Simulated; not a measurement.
# C3H3FSi: one molecule under many settings

How do the results and run time of C3H3FSi respond when the settings are drawn wide?

Program: an electronic-structure code, Gaussian basis. Level of theory: the settings change from run to run. These are calculated values, not measurements.

## (1) The molecule

The structure was relaxed beforehand with PBE0-D4 in a triple-zeta def2 set.

8 atoms, charge 0, spin multiplicity 1.

Atoms are counted from 1 here; the program's logs count them from 0.

Bond lengths: F1–C2 1.339 Å, C2–C3 1.339 Å, C2–Si5 1.933 Å, C3–C4 1.326 Å, C3–Si5 1.934 Å, C4–Si5 1.879 Å, C4–H6 1.083 Å, Si5–H7 1.476 Å, Si5–H8 1.475 Å. Angles: F1–C2–C3 124.0°, F1–C2–Si5 129.7°, C3–C2–Si5 69.8°, C2–C3–C4 136.8°, C2–C3–Si5 69.7°, C4–C3–Si5 67.5°, C3–C4–Si5 71.9°, C3–C4–H6 127.2°, Si5–C4–H6 136.3°, C2–Si5–C3 40.5°, C2–Si5–C4 81.1°, C2–Si5–H7 114.3°, C2–Si5–H8 110.9°, C3–Si5–C4 40.7°, C3–Si5–H7 123.4°, C3–Si5–H8 120.0°, C4–Si5–H7 111.8°, C4–Si5–H8 117.2° and more.

## (2) SVWN5/def2-SVP

in.yaml reads:

```yaml
crystal:
  periodic: [false, false, false]
  atoms:
    - {symbol: F, position_ang: [0.596504, -2.052099, 1.334193]}
    - {symbol: C, position_ang: [0.782814, -1.004253, 0.521823]}
    - {symbol: C, position_ang: [0.566033, 0.268015, 0.879867]}
    - {symbol: C, position_ang: [-0.053157, 1.324279, 0.369589]}
    - {symbol: Si, position_ang: [-0.445721, -0.162324, -0.710944]}
    - {symbol: H, position_ang: [0.357732, 2.314591, 0.220112]}
    - {symbol: H, position_ang: [0.082707, 0.000729, -2.079784]}
    - {symbol: H, position_ang: [-1.794613, -0.745938, -0.590457]}
basis:
  gaussian: {orbitals: def2-SVP}
hamiltonian: {xc: {name: SVWN5}}
output: {forces: true}
```

Launch:

```
dft run in.yaml --threads 2 --pin off --events-out ev --progress --plain --max-ram 4352MiB
```

The log of the run, shortened:

```text
Functional definition: SVWN5
  name "SVWN5"
  cite "Dirac, Proc. Camb. Phil. Soc. 26, 376 (1930) doi:10.1017/S0305004100016108"
  cite "Slater, Phys. Rev. 81, 385 (1951) doi:10.1103/PhysRev.81.385"
  cite "Vosko, Wilk & Nusair, Can. J. Phys. 58, 1200 (1980) doi:10.1139/p80-159"
[...]
992 factors; their error is unknown
[...]
mean field -13665.21373054 eV, -502.1873419829 hartree, gradient 5.2e-5 eV, S^2 0.000000; 0 other end points of the search recorded, 0 dependent functions left out
[...]
reference -13665.21375729 eV, -502.1873429658 hartree; 22, 22 occupied and 67, 67 virtual orbitals, 992 factors
Total energy: -13665.21375729 eV, -502.1873429658 hartree
Atom 0 at     0.596504    -2.052099     1.334193 Å, force     0.075114     0.287360    -0.422333 eV/Å
Atom 1 at     0.782814    -1.004253     0.521823 Å, force     0.028812    -0.887188     0.487046 eV/Å
Atom 2 at     0.566033     0.268015     0.879867 Å, force     0.261750    -0.004607     0.275448 eV/Å
Atom 3 at    -0.053157     1.324279     0.369589 Å, force    -0.492882    -0.023281    -0.006881 eV/Å
Atom 4 at    -0.445721    -0.162324    -0.710944 Å, force     0.074935     0.010552     0.109530 eV/Å
Atom 5 at     0.357732     2.314591     0.220112 Å, force     0.232929     0.705722    -0.160699 eV/Å
Atom 6 at     0.082707     0.000729    -2.079784 Å, force     0.162035     0.071835    -0.350956 eV/Å
Atom 7 at    -1.794613    -0.745938    -0.590457 Å, force    -0.342692    -0.160394     0.068846 eV/Å
Dipole moment:    -0.173720     0.247152    -0.289354 e Å
```

Wall time 0.9 s (2 threads of Arm Neoverse V1, shared host).

Largest force 1.012 eV/Å, dipole 2.01 D.

## (3) CAM-B3LYP/pcseg-2

This run has finite nuclei, D3(BJ) with three-body dispersion.

Changes to in.yaml since step 2:

```diff
@@ -12,4 +12,4 @@
 basis:
-  gaussian: {orbitals: def2-SVP}
-hamiltonian: {xc: {name: SVWN5}}
+  gaussian: {orbitals: pcseg-2, nuclear_model: gaussian}
+hamiltonian: {xc: {name: CAM-B3LYP}, dispersion: d3bjatm}
 output: {forces: true}
```

The command is unchanged.

The log of the run, shortened:

```text
Functional definition: CAM-B3LYP
  name "CAM-B3LYP"
  cite "Yanai, Tew & Handy, Chem. Phys. Lett. 393, 51 (2004) doi:10.1016/j.cplett.2004.06.011"
  cite "Iikura, Tsuneda, Yanai & Hirao, J. Chem. Phys. 115, 3540 (2001) doi:10.1063/1.1383587"
  cite "Becke, Phys. Rev. A 38, 3098 (1988) doi:10.1103/PhysRevA.38.3098"
  cite "Lee, Yang & Parr, Phys. Rev. B 37, 785 (1988) doi:10.1103/PhysRevB.37.785"
  cite "Vosko, Wilk & Nusair, Can. J. Phys. 58, 1200 (1980) doi:10.1139/p80-159"
[...]
  # Exact exchange under (alpha + beta erf(omega r))/r, Becke's under what is left of 1/r.
[...]
1074 factors; their error is unknown
260 factors; integrals over basis functions are off by at most 1.3e-5 eV
[...]
mean field -13750.05085902 eV, -505.3050489499 hartree, gradient 5.2e-5 eV, S^2 0.000000; 0 other end points of the search recorded, 0 dependent functions left out
[...]
reference -13750.05099245 eV, -505.3050538531 hartree; 22, 22 occupied and 174, 174 virtual orbitals, 1074 factors
Total energy: -13750.19383509 eV, -505.3103032234 hartree
Atom 0 at     0.596504    -2.052099     1.334193 Å, force    -0.045901    -0.102920     0.177074 eV/Å
Atom 1 at     0.782814    -1.004253     0.521823 Å, force    -0.104476     0.583879    -0.182942 eV/Å
Atom 2 at     0.566033     0.268015     0.879867 Å, force    -0.012121     0.013737    -0.054000 eV/Å
Atom 3 at    -0.053157     1.324279     0.369589 Å, force     0.236251    -0.363377     0.018201 eV/Å
Atom 4 at    -0.445721    -0.162324    -0.710944 Å, force    -0.095000    -0.053516    -0.161730 eV/Å
Atom 5 at     0.357732     2.314591     0.220112 Å, force    -0.051993    -0.120505     0.079709 eV/Å
Atom 6 at     0.082707     0.000729    -2.079784 Å, force    -0.085801    -0.022250     0.155543 eV/Å
Atom 7 at    -1.794613    -0.745938    -0.590457 Å, force     0.159042     0.064952    -0.031855 eV/Å
Dipole moment:    -0.196255     0.338156    -0.338456 e Å
```

Run time: 5.5 s. Hardware: 2 threads of Arm Neoverse V1, shared host; peak memory 0.47 GiB.

Largest force 0.621 eV/Å, dipole 2.48 D.

## (4) B2GP-PLYP/def2-TZVP

Set apart from the defaults: charge +1, multiplicity 2, density fitting with def2-universal-jkfit, high accuracy.

Changes to in.yaml since step 3:

```diff
@@ -12,4 +12,7 @@
 basis:
-  gaussian: {orbitals: pcseg-2, nuclear_model: gaussian}
-hamiltonian: {xc: {name: CAM-B3LYP}, dispersion: d3bjatm}
+  gaussian: {orbitals: def2-TZVP, fitting: {mean_field: def2-universal-jkfit}}
+total_charge: 1
+magnetization: {spin_polarized: true, initial_magnetization: 1}
+hamiltonian: {xc: {name: B2GP-PLYP}}
+accuracy: high
 output: {forces: true}
```

The command is unchanged.

The log of the run, shortened:

```text
Functional definition: B2GP-PLYP
  name "B2GP-PLYP"
  cite "Karton, Tarnopolsky, Lamère, Schatz & Martin, J. Phys. Chem. A 112, 12868 (2008) doi:10.1021/jp801805p"
  cite "Becke, Phys. Rev. A 38, 3098 (1988) doi:10.1103/PhysRevA.38.3098"
  cite "Lee, Yang & Parr, Phys. Rev. B 37, 785 (1988) doi:10.1103/PhysRevB.37.785"
[...]
484 factors; integrals over basis functions are off by at most 1.6e0 eV
[...]
mean field -13725.01507045 eV, -504.3850006896 hartree, gradient 7.2e-8 eV, S^2 0.842683; 0 other end points of the search recorded, 0 dependent functions left out
9 core orbitals not correlated: weight in the atoms' cores, before any rotation towards them, 1.000 or more for the frozen orbitals, at most 0.000 for the correlated occupied ones
reference -13725.01508954 eV, -504.3850013912 hartree; 13, 12 occupied and 157, 158 virtual orbitals, 484 factors
second order -24.42029838 eV of doubles, -0.00000000 eV of singles
[...]
Total energy: -13733.80639696 eV, -504.7080759799 hartree
Atom 0 at     0.596504    -2.052099     1.334193 Å, force     0.964170     1.181760    -1.587225 eV/Å
Atom 1 at     0.782814    -1.004253     0.521823 Å, force    -1.279587    -1.901345     2.604203 eV/Å
Atom 2 at     0.566033     0.268015     0.879867 Å, force    -0.007461     2.167894     0.029764 eV/Å
Atom 3 at    -0.053157     1.324279     0.369589 Å, force     2.424842    -1.205862     0.675002 eV/Å
Atom 4 at    -0.445721    -0.162324    -0.710944 Å, force    -1.713554    -0.838843    -2.679000 eV/Å
Atom 5 at     0.357732     2.314591     0.220112 Å, force    -0.825258     0.409709     0.351212 eV/Å
Atom 6 at     0.082707     0.000729    -2.079784 Å, force     0.178165    -0.001247     0.381774 eV/Å
Atom 7 at    -1.794613    -0.745938    -0.590457 Å, force     0.258684     0.187934     0.224272 eV/Å
Dipole moment:    -0.081492     0.640778    -0.366251 e Å
```

It took 56 s on 2 threads of Arm Neoverse V1, shared host; peak memory 0.57 GiB.

Largest force 3.469 eV/Å, ⟨S²⟩ 0.843.

## (5) B97/def2-TZVP

Set apart from the defaults: charge -1, multiplicity 2, density fitting with cc-pVTZ-jkfit, relativity set to none.

Changes to in.yaml since step 4:

```diff
@@ -12,7 +12,5 @@
 basis:
-  gaussian: {orbitals: def2-TZVP, fitting: {mean_field: def2-universal-jkfit}}
-total_charge: 1
+  gaussian: {orbitals: def2-TZVP, fitting: {mean_field: cc-pVTZ-jkfit}}
+total_charge: -1
 magnetization: {spin_polarized: true, initial_magnetization: 1}
-hamiltonian: {xc: {name: B2GP-PLYP}}
-accuracy: high
-output: {forces: true}
+hamiltonian: {xc: {name: B97}, pseudopotentials: {relativity: none}}
```

Same command.

The log of the run, shortened:

```text
Functional definition: B97
  name "B97"
  cite "Becke, J. Chem. Phys. 107, 8554 (1997) doi:10.1063/1.475007"
[...]
      + integral(e_c_pw_opposite_spin*poly(b97_u_opposite, cos0, cos1, cos2))
527 factors; integrals over basis functions are off by at most 8.3e-1 eV
[...]
mean field -13749.25655787 eV, -505.2758589208 hartree, gradient 4.3e-5 eV, S^2 0.754830; 0 other end points of the search recorded, 0 dependent functions left out
reference -13749.25658597 eV, -505.2758599536 hartree; 23, 22 occupied and 156, 157 virtual orbitals, 527 factors
Total energy: -13749.25658597 eV, -505.2758599536 hartree
```

Run time: 13 s. Hardware: 2 threads of Arm Neoverse V1, shared host; peak memory 0.39 GiB.

⟨S²⟩ 0.755.

## (6) revPBE/x2c-TZVPPall

Options: D3(BJ) with three-body dispersion, high accuracy, the search for lower states set to full.

Changes to in.yaml since step 5:

```diff
@@ -12,5 +12,6 @@
 basis:
-  gaussian: {orbitals: def2-TZVP, fitting: {mean_field: cc-pVTZ-jkfit}}
-total_charge: -1
-magnetization: {spin_polarized: true, initial_magnetization: 1}
-hamiltonian: {xc: {name: B97}, pseudopotentials: {relativity: none}}
+  gaussian: {orbitals: x2c-TZVPPall}
+hamiltonian: {xc: {name: revPBE}, dispersion: d3bjatm}
+accuracy: high
+scf: {lower_state_search: full}
+output: {forces: true}
```

The command is unchanged.

The log of the run, shortened:

```text
Functional definition: revPBE
  name "revPBE"
  cite "Zhang & Yang, Phys. Rev. Lett. 80, 890 (1998) doi:10.1103/PhysRevLett.80.890"
  cite "Perdew, Burke & Ernzerhof, Phys. Rev. Lett. 77, 3865 (1996) doi:10.1103/PhysRevLett.77.3865"
[...]
3576 factors; integrals over basis functions are off by at most 6.4e-9 eV
[...]
mean field -13769.43426128 eV, -506.0173758444 hartree, gradient 2.4e-8 eV, S^2 0.000000; 0 other end points of the search recorded, 0 dependent functions left out
[...]
reference -13769.43426571 eV, -506.0173760072 hartree; 22, 22 occupied and 186, 186 virtual orbitals, 3576 factors
Total energy: -13769.87851458 eV, -506.0337018518 hartree
Relativity: scalar
Atom 0 at     0.596504    -2.052099     1.334193 Å, force    -0.122856    -0.822084     0.525538 eV/Å
Atom 1 at     0.782814    -1.004253     0.521823 Å, force     0.443871    -0.166873    -0.506432 eV/Å
Atom 2 at     0.566033     0.268015     0.879867 Å, force     0.329064     0.119247     0.574300 eV/Å
Atom 3 at    -0.053157     1.324279     0.369589 Å, force    -0.485158     0.720477    -0.116092 eV/Å
Atom 4 at    -0.445721    -0.162324    -0.710944 Å, force    -0.179126    -0.031239    -0.241885 eV/Å
Atom 5 at     0.357732     2.314591     0.220112 Å, force     0.103656     0.230955    -0.086585 eV/Å
Atom 6 at     0.082707     0.000729    -2.079784 Å, force     0.071054     0.024241    -0.168941 eV/Å
Atom 7 at    -1.794613    -0.745938    -0.590457 Å, force    -0.160506    -0.074723     0.020095 eV/Å
Dipole moment:    -0.167055     0.261895    -0.276945 e Å
```

Wall time 23 s (2 threads of Arm Neoverse V1, shared host); peak memory 1 GiB.

Largest force 0.983 eV/Å, dipole 2.00 D.

(Continued in part 2 of 2.)
